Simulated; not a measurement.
# C₄H₃F₃: trial inputs and their diagnosis

Aim: try 3 inputs for C₄H₃F₃ as typed, read how each ends, and find what has to change.

Computed with an electronic-structure code, Gaussian basis. Level: the settings change from run to run.

**1. The relaxed structure**

The geometry comes from an earlier relaxation with PBE0-D4 in a triple-zeta def2 set; it is a stationary point, not always the lowest conformer.

SMILES `FC1=CCC1(F)F`, 10 atoms, charge 0, spin multiplicity 1.

Atoms are counted from 1 here; the program's logs count them from 0.

Bond lengths: F1–C2 1.313 Å, C2–C3 1.327 Å, C2–C5 1.499 Å, C3–C4 1.521 Å, C3–H8 1.080 Å, C4–C5 1.546 Å, C4–H9 1.091 Å, C4–H10 1.091 Å, C5–F6 1.350 Å, C5–F7 1.350 Å. Angles: F1–C2–C3 134.8°, F1–C2–C5 130.2°, C3–C2–C5 95.0°, C2–C3–C4 93.3°, C2–C3–H8 134.4°, C4–C3–H8 132.3°, C3–C4–C5 85.8°, C3–C4–H9 115.9°, C3–C4–H10 115.9°, C5–C4–H9 113.4°, C5–C4–H10 113.4°, H9–C4–H10 110.6°, C2–C5–C4 85.9°, C2–C5–F6 116.3°, C2–C5–F7 116.4°, C4–C5–F6 115.5°, C4–C5–F7 115.5°, F6–C5–F7 106.6°.

**2. Attempt 1**

The input, in.yaml:

```yaml
crystal:
  periodic: [false, false, false]
  atoms:
    - {symbol: F, position_ang: [-3.572776, -2.808068, 0.170053]}
    - {symbol: C, position_ang: [-1.490420, -1.459801, 0.176903]}
    - {symbol: C, position_ang: [0.871437, -1.858855, 0.921368]}
    - {symbol: C, position_ang: [1.738607, 0.766856, 0.135329]}
    - {symbol: C, position_ang: [-1.024522, 1.188128, -0.717627]}
    - {symbol: F, position_ang: [-2.283585, 3.035591, 0.510370]}
    - {symbol: F, position_ang: [-1.352235, 1.615713, -3.210696]}
    - {symbol: H, position_ang: [1.854365, -3.433539, 1.769585]}
    - {symbol: H, position_ang: [2.322050, 2.017977, 1.667335]}
    - {symbol: H, position_ang: [3.094117, 0.839056, -1.417139]}
basis:
  gaussian: {orbitals: aug-cc-pVDZ}
total_charge: 1
magnetization: {spin_polarized: true, initial_magnetization: 1}
hamiltonian: {xc: {name: LC-wPBE}}
```

On the command line:

```console
dft run in.yaml --threads 4 --pin off --events-out ev --progress --plain --max-ram 10444MiB
```

The program printed:

```text
Functional definition: LC-wPBE
  name "LC-wPBE"
  cite "Vydrov & Scuseria, J. Chem. Phys. 125, 234109 (2006) doi:10.1063/1.2409292"
  cite "Heyd & Scuseria, J. Chem. Phys. 120, 7274 (2004) doi:10.1063/1.1668634"
  cite "Ernzerhof & Perdew, J. Chem. Phys. 109, 3313 (1998) doi:10.1063/1.476928"
  cite "Perdew, Burke & Ernzerhof, Phys. Rev. Lett. 77, 3865 (1996) doi:10.1103/PhysRevLett.77.3865"
  parent pbe
  parameter omega = 0.4/bohr
  exchange = pbe_x_sr(omega) + exact_x_lr(omega)
  correlation = pbe_c
1656 factors; their error is unknown
884 factors; integrals over basis functions are off by at most 3.8e-5 eV
mean field evaluation 1: about -12247.9826 eV, gradient 8.0e1 eV
mean field evaluation 2: about -11078.2962 eV, gradient 2.7e2 eV
mean field evaluation 4: about -12206.0598 eV, gradient 1.1e2 eV
mean field evaluation 8: about -12280.8946 eV, gradient 2.0e1 eV
mean field evaluation 16: about -12283.8997 eV, gradient 5.7e0 eV
mean field evaluation 32: about -12288.4875 eV, gradient 3.4e-1 eV
mean field evaluation 64: about -12257.1772 eV, gradient 6.1e1 eV
mean field evaluation 96: about -12287.9565 eV, gradient 4.0e-2 eV
mean field evaluation 128: about -12287.8457 eV, gradient 4.6e-2 eV
mean field evaluation 160: about -12287.8476 eV, gradient 7.2e-4 eV
Error: SIGTERM received: run cancelled behind 181 evaluations of the mean field
```

It took 91 s on 4 threads of Arm Neoverse V1, shared host.

**Diagnosis.** The run hit its time limit. The coordinates are in bohr but typed as ångström. The shortest distance is 2.04 Å (C3–H8), against 1.08 Å in the relaxed molecule. It also asks for charge 1 and multiplicity 2, another species or state than the molecule above. Fix: take the coordinates from the file in ångström, and set charge and spin to those of the species named.

**3. Attempt 2**

The input, in.yaml:

```yaml
crystal:
  periodic: [false, false, false]
  atoms:
    - {symbol: F, position_ang: [-3.572776, -2.808068, 0.170053]}
    - {symbol: C, position_ang: [-1.490420, -1.459801, 0.176903]}
    - {symbol: C, position_ang: [0.871437, -1.858855, 0.921368]}
    - {symbol: C, position_ang: [1.738607, 0.766856, 0.135329]}
    - {symbol: C, position_ang: [-1.024522, 1.188128, -0.717627]}
    - {symbol: F, position_ang: [-2.283585, 3.035591, 0.510370]}
    - {symbol: F, position_ang: [-1.352235, 1.615713, -3.210696]}
    - {symbol: H, position_ang: [1.854365, -3.433539, 1.769585]}
    - {symbol: H, position_ang: [2.322050, 2.017977, 1.667335]}
    - {symbol: H, position_ang: [3.094117, 0.839056, -1.417139]}
basis:
  gaussian: {orbitals: aug-cc-pVTZ}
hamiltonian: {xc: {name: r2SCAN0}, dispersion: d4}
```

Same command.

The program printed, shortened:

```text
Functional definition: r2SCAN0
  name "r2SCAN0"
  cite "Bursch, Neugebauer, Ehlert & Grimme, J. Chem. Phys. 156, 134105 (2022) doi:10.1063/5.0086040"
  cite "Furness, Kaplan, Ning, Perdew & Sun, J. Phys. Chem. Lett. 11, 8208 (2020) doi:10.1021/acs.jpclett.0c02405"
  cite "Furness, Kaplan, Ning, Perdew & Sun, J. Phys. Chem. Lett. 11, 9248 (2020) doi:10.1021/acs.jpclett.0c03077"
  parent r2scan
[...]
1613 factors; their error is unknown
[...]
mean field -12298.42512727 eV, -451.9587872553 hartree, gradient 1.8e-5 eV, S^2 0.000000; 2 other end points of the search recorded, 0 dependent functions left out
reference -12298.42515552 eV, -451.9587882935 hartree; 27, 27 occupied and 364, 364 virtual orbitals, 1613 factors
Total energy: -12298.47826238 eV, -451.9607399346 hartree
```

It took 15 s on 4 threads of Arm Neoverse V1, shared host; peak memory 0.95 GiB.

What is wrong: The run converged, but a converged run isn't a right one. The coordinates are in bohr but typed as ångström. The shortest distance is 2.04 Å (C3–H8), against 1.08 Å in the relaxed molecule. Its energy is no property of the relaxed molecule. To mend it, take the coordinates from the file in ångström.

**4. Attempt 3**

The input, in.yaml:

```yaml
crystal:
  periodic: [false, false, false]
  atoms:
    - {symbol: F, position_ang: [-1.890631, -1.485965, 0.089988]}
    - {symbol: C, position_ang: [-0.788696, -0.772493, 0.093613]}
    - {symbol: C, position_ang: [0.461145, -0.983663, 0.487566]}
    - {symbol: C, position_ang: [0.920031, 0.405802, 0.071613]}
    - {symbol: C, position_ang: [-0.542154, 0.628730, -0.379751]}
    - {symbol: F, position_ang: [-1.208421, 1.606365, 0.270076]}
    - {symbol: F, position_ang: [-0.715572, 0.854998, -1.699027]}
    - {symbol: H, position_ang: [0.981288, -1.816950, 0.936424]}
    - {symbol: H, position_ang: [1.228775, 1.067867, 0.882316]}
    - {symbol: H, position_ang: [1.637336, 0.444009, -0.749917]}
basis:
  gaussian: {orbitals: cc-pVTZ-PP}
hamiltonian: {xc: {name: SVWN5}}
scf: {lower_state_search: full}
```

Launched as before.

The program printed:

```text
Functional definition: SVWN5
  name "SVWN5"
  cite "Dirac, Proc. Camb. Phil. Soc. 26, 376 (1930) doi:10.1017/S0305004100016108"
  cite "Slater, Phys. Rev. 81, 385 (1951) doi:10.1103/PhysRev.81.385"
  cite "Vosko, Wilk & Nusair, Can. J. Phys. 58, 1200 (1980) doi:10.1139/p80-159"
  exchange = slater_x
  correlation = vwn5_c
Error: <dir> the basis set cc-pVTZ-PP has no functions for F
```

It took 0.05 s on 4 threads of Arm Neoverse V1, shared host.

Diagnosis: Refused before any calculation. The basis set is misnamed or doesn't suit the job. To mend it, name an orbital basis set that the library holds for every element here.

**5. Summary**

```csv
attempt,level,ended,cause,time
1,LC-wPBE/aug-cc-pVDZ,timeout,the coordinates are in bohr but typed as ångström,91 s
2,r2SCAN0/aug-cc-pVTZ,converged,the coordinates are in bohr but typed as ångström,15 s
3,SVWN5/cc-pVTZ-PP,refused,the basis set is misnamed or doesn't suit the job,0.05 s
```

1 timeout, 1 converged, 1 refused. A refusal costs next to no computing time. The dangerous case is the input that converges on a wrong geometry, charge, spin, basis or grid: often only a look at the input shows it.
